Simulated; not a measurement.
# SiO2: interstitial Li

What does interstitial Li do to the electrons of SiO2? The defect is relaxed in a supercell and its densities are compared with the perfect crystal's.

Computed with an electronic-structure code (DFT PBE, scalar-relativistic, plane waves, PAW, unless a step's input says otherwise).

## Step 1: Starting point

Symmetry: P4_32_12, No. 96, tetragonal system. Conventional cell: a = 4.933 Å, b = 4.933 Å, c = 6.465 Å, α = 90.00°, β = 90.00°, γ = 90.00°. Si (site symmetry 2) is surrounded by 4 O at 1.62 Å. O (site symmetry 1) is surrounded by 2 Si at 1.62 Å.

As a file:

```
Si O
1.0
    -4.93290    4.93290    6.46450
     4.93290   -4.93290    6.46450
     4.93290    4.93290   -6.46450
Si O
16 32
Direct
  0.65885 0.15885 0.31771
  0.15885 0.65885 0.31771
  0.15885 0.15885 0.81771
  0.65885 0.65885 0.81771
  0.78385 0.46615 0.00000
  0.28385 0.96615 0.00000
  0.28385 0.46615 0.50000
  0.78385 0.96615 0.50000
  0.09115 0.09115 0.18230
  0.59115 0.59115 0.18230
  0.59115 0.09115 0.68229
  0.09115 0.59115 0.68229
  0.71615 0.03385 0.00000
  0.21615 0.53385 0.00000
  0.21615 0.03385 0.50000
  0.71615 0.53385 0.50000
  0.08325 0.03513 0.31645
  0.58325 0.53514 0.31645
  0.58325 0.03513 0.81646
  0.08325 0.53514 0.81646
  0.66014 0.34368 0.45188
  0.16013 0.84368 0.45188
  0.16013 0.34368 0.95188
  0.66014 0.84368 0.95188
  0.46868 0.01680 0.18355
  0.96868 0.51680 0.18355
  0.96868 0.01680 0.68354
  0.46868 0.51680 0.68354
  0.64180 0.45825 0.04811
  0.14180 0.95825 0.04811
  0.14180 0.45825 0.54812
  0.64180 0.95825 0.54812
  0.79175 0.10820 0.45188
  0.29175 0.60820 0.45188
  0.29175 0.10820 0.95188
  0.79175 0.60820 0.95188
  0.71486 0.16675 0.18355
  0.21487 0.66675 0.18355
  0.21487 0.16675 0.68354
  0.71486 0.66675 0.68354
  0.90632 0.08987 0.04811
  0.40632 0.58986 0.04811
  0.40632 0.08987 0.54812
  0.90632 0.58986 0.54812
  0.23320 0.28132 0.31645
  0.73320 0.78132 0.31645
  0.73320 0.28132 0.81646
  0.23320 0.78132 0.81646
```

The runs take a perfect supercell of 48 atoms; the defect goes to fractional position (0.917, 0.417, 0.833).

## Step 2: The perfect supercell

input.yaml

```yaml
crystal:
  lattice:
    - [-4.9329, 4.9329, 6.4645]
    - [4.9329, -4.9329, 6.4645]
    - [4.9329, 4.9329, -6.4645]
  atoms:
    - { symbol: Si, position: [0.658853, 0.158852, 0.317705] }
    - { symbol: Si, position: [0.158852, 0.658853, 0.317705] }
    - { symbol: Si, position: [0.158852, 0.158852, 0.817705] }
    - { symbol: Si, position: [0.658853, 0.658853, 0.817705] }
    - { symbol: Si, position: [0.783853, 0.466148, 0.0] }
    - { symbol: Si, position: [0.283852, 0.966147, 0.0] }
    - { symbol: Si, position: [0.283852, 0.466148, 0.5] }
    - { symbol: Si, position: [0.783853, 0.966147, 0.5] }
    - { symbol: Si, position: [0.091148, 0.091148, 0.182295] }
    - { symbol: Si, position: [0.591148, 0.591148, 0.182295] }
    - { symbol: Si, position: [0.591148, 0.091148, 0.682295] }
    - { symbol: Si, position: [0.091148, 0.591148, 0.682295] }
    - { symbol: Si, position: [0.716147, 0.033853, 0.0] }
    - { symbol: Si, position: [0.216148, 0.533853, 0.0] }
    - { symbol: Si, position: [0.216148, 0.033853, 0.5] }
    - { symbol: Si, position: [0.716147, 0.533853, 0.5] }
    - { symbol: O, position: [0.08325, 0.035135, 0.316455] }
    - { symbol: O, position: [0.58325, 0.535135, 0.316455] }
    - { symbol: O, position: [0.58325, 0.035135, 0.816455] }
    - { symbol: O, position: [0.08325, 0.535135, 0.816455] }
    - { symbol: O, position: [0.660135, 0.34368, 0.451885] }
    - { symbol: O, position: [0.160135, 0.84368, 0.451885] }
    - { symbol: O, position: [0.160135, 0.34368, 0.951885] }
    - { symbol: O, position: [0.660135, 0.84368, 0.951885] }
    - { symbol: O, position: [0.46868, 0.016795, 0.183545] }
    - { symbol: O, position: [0.96868, 0.516795, 0.183545] }
    - { symbol: O, position: [0.96868, 0.016795, 0.683545] }
    - { symbol: O, position: [0.46868, 0.516795, 0.683545] }
    - { symbol: O, position: [0.641795, 0.45825, 0.048115] }
    - { symbol: O, position: [0.141795, 0.95825, 0.048115] }
    - { symbol: O, position: [0.141795, 0.45825, 0.548115] }
    - { symbol: O, position: [0.641795, 0.95825, 0.548115] }
    - { symbol: O, position: [0.79175, 0.108205, 0.451885] }
    - { symbol: O, position: [0.29175, 0.608205, 0.451885] }
    - { symbol: O, position: [0.29175, 0.108205, 0.951885] }
    - { symbol: O, position: [0.79175, 0.608205, 0.951885] }
    - { symbol: O, position: [0.714865, 0.16675, 0.183545] }
    - { symbol: O, position: [0.214865, 0.66675, 0.183545] }
    - { symbol: O, position: [0.214865, 0.16675, 0.683545] }
    - { symbol: O, position: [0.714865, 0.66675, 0.683545] }
    - { symbol: O, position: [0.90632, 0.089865, 0.048115] }
    - { symbol: O, position: [0.40632, 0.589865, 0.048115] }
    - { symbol: O, position: [0.40632, 0.089865, 0.548115] }
    - { symbol: O, position: [0.90632, 0.589865, 0.548115] }
    - { symbol: O, position: [0.233205, 0.28132, 0.316455] }
    - { symbol: O, position: [0.733205, 0.78132, 0.316455] }
    - { symbol: O, position: [0.733205, 0.28132, 0.816455] }
    - { symbol: O, position: [0.233205, 0.78132, 0.816455] }
basis:
  ecutwfc: 420
  fft_grid_basis: typed
kpoints:
  mp_grid: { grid: [2, 2, 2] }
hamiltonian:
  xc: pbe
  pseudopotentials: { kind: paw }
scf:
  occupations: { method: gaussian, width: 0.05 }
output:
  forces: true
  stress: false
  eigenvalues: true
  bader: false
  write_density: true
  volumetric_format: npy
```

Started as:

```console
> dft run input.yaml --threads 4 --pin off --max-ram 10240MiB --backend cpu --events-out ev --progress --plain --runs-dir out
```

What it wrote (excerpt; [...] marks lines left out):

```text
Warning: the atoms were moved onto the symmetric positions of the space group found under crystal.symmetry.tolerance 1.0e-5 (fractional; no operation is sought that the atoms, as they stand in a round, miss by more than twice it, and no atom is moved by as much as it), and the run uses [...]
Warning: RAYON_NUM_THREADS=4 ignored (pool sized by the plan → 4); use --threads N
[...]
Pseudopotentials: kind: paw
Pseudopotential: Si, paw, valence charge 4, recommended cutoff 420 eV (normal), Si.paw
Pseudopotential: O, paw, valence charge 6, recommended cutoff 420 eV (normal), O.paw
Functional definition: PBE
[...]
Crystal: 48 atoms, lattice volume = 629.216 Å³
Basis set: ecut = 420 eV, 12345 PW (Γ), exchange–correlation on 128×128×128 points (8 copies of the dense FFT grid, shifted against one another)
[...]
k-points: 4 of 8
[...]
SCF iter   1: F=—  HF=-28384.418584 eV  |F-HF|=—  |Δ(HF+E_count)|=         —  Δρ=1.17e-3  dr2=2.31e-3  ethr=1.77e-3  ⟨swp⟩=6.0  Hψ=3325  notcnv=0  defer=81
[...]
SCF iter   6: F=-28384.442206 eV  HF=-28384.442206 eV  |F-HF|=5.36e-8  |Δ(HF+E_count)|=   3.35e-6  Δρ=3.65e-6  dr2=6.84e-8  ethr=3.91e-11  ⟨swp⟩=10.8  Hψ=3118  notcnv=0
[...]
SCF converged after 6 iterations
Free energy (F): -28384.442206 eV
[...]
E sigma→0 (E₀):  -28384.442206 eV
Fermi energy:    5.081866 eV
[...]
--- Forces (eV/Å), atoms counted from 1 ---
  atom   1  Si    -0.02399678    -0.02399678     0.00000000
  atom   2  Si    -0.02399678    -0.02399678    -0.00000000
  atom   3  Si    -0.02399678    -0.02399678    -0.00000000
  atom   4  Si    -0.02399678    -0.02399678     0.00000000
  atom   5  Si     0.02399678    -0.02399678     0.00000000
  atom   6  Si     0.02399678    -0.02399678     0.00000000
  atom   7  Si     0.02399678    -0.02399678    -0.00000000
  atom   8  Si     0.02399678    -0.02399678     0.00000000
[...]
--- Band table (eV) ---
[...]
```

It took 12 s on 4 threads of Arm Neoverse N1, shared host; peak memory 2.2 GiB.

## Step 3: Relaxing the defect cell


input.yaml, as its differences from that of step 2:

```diff
@@ -10,3 +10,3 @@
     - { symbol: Si, position: [0.658853, 0.658853, 0.817705] }
-    - { symbol: Si, position: [0.783853, 0.466148, 0.0] }
+    - { symbol: Si, position: [0.782129229, 0.463021789, -0.0036985003], spin: 0.5 }
     - { symbol: Si, position: [0.283852, 0.966147, 0.0] }
@@ -19,3 +19,3 @@
     - { symbol: Si, position: [0.716147, 0.033853, 0.0] }
-    - { symbol: Si, position: [0.216148, 0.533853, 0.0] }
+    - { symbol: Si, position: [0.2194557019, 0.5321005948, 0.0002676608], spin: 0.5 }
     - { symbol: Si, position: [0.216148, 0.033853, 0.5] }
@@ -25,9 +25,9 @@
     - { symbol: O, position: [0.58325, 0.035135, 0.816455] }
-    - { symbol: O, position: [0.08325, 0.535135, 0.816455] }
-    - { symbol: O, position: [0.660135, 0.34368, 0.451885] }
+    - { symbol: O, position: [0.0920161856, 0.539458225, 0.8232793337], spin: 0.5 }
+    - { symbol: O, position: [0.6576452438, 0.3419049894, 0.4538328649] }
     - { symbol: O, position: [0.160135, 0.84368, 0.451885] }
-    - { symbol: O, position: [0.160135, 0.34368, 0.951885] }
+    - { symbol: O, position: [0.1536168778, 0.3423380135, 0.9524698681], spin: 0.5 }
     - { symbol: O, position: [0.660135, 0.84368, 0.951885] }
     - { symbol: O, position: [0.46868, 0.016795, 0.183545] }
-    - { symbol: O, position: [0.96868, 0.516795, 0.183545] }
+    - { symbol: O, position: [0.9665909361, 0.5160547568, 0.1778819135] }
     - { symbol: O, position: [0.96868, 0.016795, 0.683545] }
@@ -38,8 +38,8 @@
     - { symbol: O, position: [0.641795, 0.95825, 0.548115] }
-    - { symbol: O, position: [0.79175, 0.108205, 0.451885] }
+    - { symbol: O, position: [0.7969447398, 0.1121554613, 0.4586007114] }
     - { symbol: O, position: [0.29175, 0.608205, 0.451885] }
     - { symbol: O, position: [0.29175, 0.108205, 0.951885] }
-    - { symbol: O, position: [0.79175, 0.608205, 0.951885] }
+    - { symbol: O, position: [0.7956671216, 0.6093900091, 0.9539351248], spin: 0.5 }
     - { symbol: O, position: [0.714865, 0.16675, 0.183545] }
-    - { symbol: O, position: [0.214865, 0.66675, 0.183545] }
+    - { symbol: O, position: [0.2121528797, 0.66185362, 0.1816382618] }
     - { symbol: O, position: [0.214865, 0.16675, 0.683545] }
@@ -52,4 +52,7 @@
     - { symbol: O, position: [0.733205, 0.78132, 0.316455] }
-    - { symbol: O, position: [0.733205, 0.28132, 0.816455] }
+    - { symbol: O, position: [0.733941241, 0.2842533171, 0.8234378932], spin: 0.5 }
     - { symbol: O, position: [0.233205, 0.78132, 0.816455] }
+    - { symbol: Li, position: [0.910026049, 0.4155533254, 0.8316515004], spin: 0.5 }
+magnetization:
+  spin_polarized: true
 basis:
@@ -67,5 +70,10 @@
   stress: false
-  eigenvalues: true
+  eigenvalues: false
   bader: false
-  write_density: true
+  write_density: false
   volumetric_format: npy
+  populations: true
+relax:
+  adjacent_minimum: "off"
+  max_steps: 30
+  f_tol: 0.05
```

Started as:

```console
> dft run input.yaml --threads 4 --pin off --max-ram 10240MiB --backend cpu --events-out ev --progress --plain --runs-dir out
```

What it wrote:

```text
settings of this run that can trade accuracy for cost: output.eigenvalues: false. Do not mix this run's numbers with those of runs without the same settings; the input reference describes each key
Warning: RAYON_NUM_THREADS=4 ignored (pool sized by the plan → 4); use --threads N
Engine: dft, aarch64-unknown-linux-gnu
[... 3 set-up lines as earlier in the session ...]
Pseudopotential: Li, paw, valence charge 3, recommended cutoff 420 eV (normal), Li.paw
[... 1 set-up line as earlier in the session ...]
  parameter kappa = 0.804
  parameter beta = 0.06672455060314922
  exchange = pbe_x(kappa = kappa, mu = beta*pi^2/3)
  correlation = pbe_c(beta = beta)
Crystal: 49 atoms, lattice volume = 629.216 Å³
Basis set: ecut = 420 eV, 12345 PW (Γ), exchange–correlation on 128×128×128 points (8 copies of the dense FFT grid, shifted against one another)
Bands: 181, of which v1, the nominal top of the filled ones, is band 130 counted from 1 (129 counted from 0)
Symmetry: 1 space group operations
Space group: P1 (ITA 1), of the structure as read, at distance tolerance 8.6e-5 Å
Magnetic group: BNS 1.1 (UNI 1), of the structure as read, at distance tolerance 8.6e-5 Å
k-points: 8
Non-local potential: Si, projectors of the file, l = 0: 2, l = 1: 2, l = 2: 2
Non-local potential: O, projectors of the file, l = 0: 2, l = 1: 2, l = 2: 1
Non-local potential: Li, projectors of the file, l = 0: 3, l = 1: 2, l = 2: 1
PAW form: soft (Blöchl's): semilocal exchange-correlation on the pseudo side does not see the compensation charge
PAW one-centre angular grid: Si, 110 points (default); XC on 64 Gauss nodes
PAW one-centre angular grid: O, 110 points (default); XC on 64 Gauss nodes
PAW one-centre angular grid: Li, 110 points (default); XC on 64 Gauss nodes
Initial density: superposition of atomic densities (chi_scale 0.1, normalization cell, long waves kept (reshape's long-wave potential 0.20 eV rms))
Starting moments: Σ|m| = 3.5 μB on 7 of 49 sites
Initial wavefunctions: pseudopotential atomic-orbital guess
Functional: x = pbe(κ = 0.804, μ = 0.2195149727645171), c = pbe(β = 0.06672455060314922)
SCF iter   1: F=—  HF=-28612.287451 eV  |F-HF|=—  |Δ(HF+E_count)|=         —  Δρ=6.81e-2 (↑6.10e-2 ↓6.81e-2)  dr2=9.19e1  dr2_m=1.24e0  M=0.750 μB ∫|m|=0.852 μB  β_m=0.30  ethr=3.10e-3  ⟨swp⟩=6.0  Hψ=12944  notcnv=0  defer=145
preconditioner: auto → Kerker (q_TF=auto, 2.353 Å⁻¹)  [metal: Δε(μ)=0.046 eV  Ē_g=14.225 eV  σ=0.050 eV  W_gap=0.48  n_scr=152 (ndim 8)  ℏωp=20.6 eV  f_vac=0.033  D(μ)=3.01/eV (n_scr^D=12)]
spin=Collinear: Kerker preconditioning applied to the charge; magnetization (m = ρ↑ − ρ↓) channel mixes plain (no charge-response kernel on spin).
SCF iter   2: F=—  HF=-28593.100929 eV  |F-HF|=—  |Δ(HF+E_count)|=    1.92e1  Δρ=3.77e-2 (↑3.28e-2 ↓3.77e-2)  dr2=2.89e1  dr2_m=6.31e-1  M=0.747 μB ∫|m|=0.825 μB  β_m=0.30  ethr=3.10e-3  ⟨swp⟩=2.6  Hψ=5537  notcnv=0  defer=713
preconditioner: auto → Resta (q_TF=auto, 2.353 Å⁻¹)  ε∞=3.3  [insulator: Δε(μ)=0.052 eV  Ē_g=13.636 eV  σ=0.050 eV  W_gap=0.53  n_scr=152 (ndim 8)  ℏωp=20.6 eV  f_vac=0.032  D(μ)=2.98/eV (n_scr^D=12)  ε∞_Penn≈3.3]
spin=Collinear: Resta preconditioning applied to the charge; magnetization (m = ρ↑ − ρ↓) channel mixes plain (no charge-response kernel on spin).
SCF iter   3: F=—  HF=-28586.205979 eV  |F-HF|=—  |Δ(HF+E_count)|=    6.89e0  Δρ=1.80e-2 (↑1.80e-2 ↓1.78e-2)  dr2=3.26e0  dr2_m=3.74e-1  M=0.340 μB ∫|m|=0.456 μB  β_m=0.30  ethr=3.10e-3  ⟨swp⟩=3.4  Hψ=5029  notcnv=0  defer=712
SCF iter   4: F=—  HF=-28586.094648 eV  |F-HF|=—  |Δ(HF+E_count)|=   1.11e-1  Δρ=6.75e-3 (↑6.75e-3 ↓6.57e-3)  dr2=2.24e-1  dr2_m=1.98e-1  M=0.318 μB ∫|m|=0.393 μB  β_m=0.30  ethr=1.26e-3  ⟨swp⟩=2.8  Hψ=3626  notcnv=0  defer=714
[... 119 lines left out ...]
    - { symbol: O, position: [0.07021464054681911, 0.5252802705320843, 0.8104384463962893] }
    - { symbol: O, position: [0.6803507463323701, 0.3534640991589455, 0.47421927045265533] }
    - { symbol: O, position: [0.1619286296346128, 0.8450514272566688, 0.4565251293873293] }
    - { symbol: O, position: [0.14494649150673264, 0.3374708644680464, 0.9456648455697199] }
    - { symbol: O, position: [0.6644871895050988, 0.8471640267406261, 0.9562822174332621] }
    - { symbol: O, position: [0.47039026173261755, 0.023264420335570857, 0.194204975213938] }
    - { symbol: O, position: [0.9683525380473665, 0.5169272201302724, 0.18612430776584454] }
    - { symbol: O, position: [0.9658054973652614, 0.006307175652151387, 0.6816052876314784] }
    - { symbol: O, position: [0.47351685454768655, 0.5193212468324211, 0.688386532699645] }
    - { symbol: O, position: [0.6366259115098404, 0.4547919317363063, 0.03683448928591032] }
    - { symbol: O, position: [0.1414199600999303, 0.956426798597183, 0.053847253635186054] }
    - { symbol: O, position: [0.1452360894009541, 0.4577282778032777, 0.5542181579863343] }
    - { symbol: O, position: [0.6374566825180017, 0.951386305707886, 0.5504241190479986] }
    - { symbol: O, position: [0.7936072180449926, 0.12047434723427837, 0.47425531275493454] }
    - { symbol: O, position: [0.29429470264663204, 0.6111138414583872, 0.456526564937593] }
    - { symbol: O, position: [0.2915424891894248, 0.10873884649347043, 0.9562907439014948] }
    - { symbol: O, position: [0.8004845883879245, 0.6077900907154984, 0.9455794471159369] }
    - { symbol: O, position: [0.7234961189828379, 0.17055500185059483, 0.19415618607542914] }
    - { symbol: O, position: [0.2174859910201301, 0.6688502845831086, 0.18613537618586395] }
    - { symbol: O, position: [0.21465485751345423, 0.16872457114483566, 0.6884157332286112] }
    - { symbol: O, position: [0.7155364935443458, 0.6749759025232389, 0.6815790272355159] }
    - { symbol: O, position: [0.9121422223392956, 0.0970539540387933, 0.053844569416539534] }
    - { symbol: O, position: [0.3999607674879485, 0.581801135592744, 0.036882854941133886] }
    - { symbol: O, position: [0.4086978430100125, 0.09607042808548918, 0.5541649832240874] }
    - { symbol: O, position: [0.9127396576872686, 0.5986903772224965, 0.5504333921993446] }
    - { symbol: O, position: [0.24014973892517455, 0.28367565608652534, 0.32271261915687144] }
    - { symbol: O, position: [0.7261941983912531, 0.7816380054449271, 0.30748334882269507] }
    - { symbol: O, position: [0.7399353384128187, 0.28477450392666104, 0.8104455900294906] }
    - { symbol: O, position: [0.24161201681499905, 0.7808715388573717, 0.8302715016093474] }
    - { symbol: Li, position: [0.852190705303645, 0.3521605022668597, 0.7047234840096197] }
--- Löwdin populations: 49 sites ---
  site symbol       q [e]    m [muB]
     0     Si      2.2587    -0.0000
     1     Si      2.2382    -0.0000
     2     Si      2.2496    -0.0000
     3     Si      2.2496    -0.0000
     4     Si      2.2693    -0.0000
     5     Si      2.2321    -0.0000
     6     Si      2.2326    -0.0000
     7     Si      2.2639    -0.0000
     8     Si      2.2307    -0.0000
     9     Si      2.2526    -0.0000
    10     Si      2.2483    -0.0000
    11     Si      2.2483    -0.0000
    12     Si      2.2321    -0.0000
    13     Si      2.2693    -0.0000
    14     Si      2.2326    -0.0000
    15     Si      2.2638    -0.0000
    16      O      6.7835    -0.0000
    17      O      6.7767    -0.0000
    18      O      6.7784    -0.0000
    19      O      6.8254    -0.0000
    20      O      6.8204    -0.0000
    21      O      6.7832    -0.0000
    22      O      6.7886    -0.0000
    23      O      6.7804    -0.0000
    24      O      6.7774    -0.0000
    25      O      6.7782    -0.0000
    26      O      6.7783    -0.0000
    27      O      6.7824    -0.0000
    28      O      6.7735    -0.0000
    29      O      6.7824    -0.0000
    30      O      6.7811    -0.0000
    31      O      6.7758    -0.0000
    32      O      6.8204    -0.0000
    33      O      6.7832    -0.0000
    34      O      6.7804    -0.0000
    35      O      6.7886    -0.0000
    36      O      6.7774    -0.0000
    37      O      6.7782    -0.0000
    38      O      6.7824    -0.0000
    39      O      6.7783    -0.0000
    40      O      6.7824    -0.0000
    41      O      6.7735    -0.0000
    42      O      6.7811    -0.0000
    43      O      6.7758    -0.0000
    44      O      6.7835    -0.0000
    45      O      6.7767    -0.0000
    46      O      6.8255    -0.0000
    47      O      6.7784    -0.0000
    48     Li      2.3337    -0.0000
  spilling = 0.013758 (of n_electrons = 259.000000)
settings of this run that can trade accuracy for cost: output.eigenvalues: false. Do not mix this run's numbers with those of runs without the same settings; the input reference describes each key
```

It took 7.9 min on 4 threads of Arm Neoverse N1, shared host; peak memory 3.2 GiB.

| step | energy from step 1 (eV) | largest force component (eV/Å) |
| --- | --- | --- |
| 1 | 0.000 | 4.989 |
| 2 | -0.496 | 3.156 |
| 3 | -0.957 | 0.734 |
| 4 | -1.177 | 0.387 |
| 5 | -1.312 | 0.204 |
| 6 | -1.327 | 0.228 |
| 7 | -1.363 | 0.063 |
| 8 | -1.365 | 0.014 |

(Continued in part 2 of 4.)
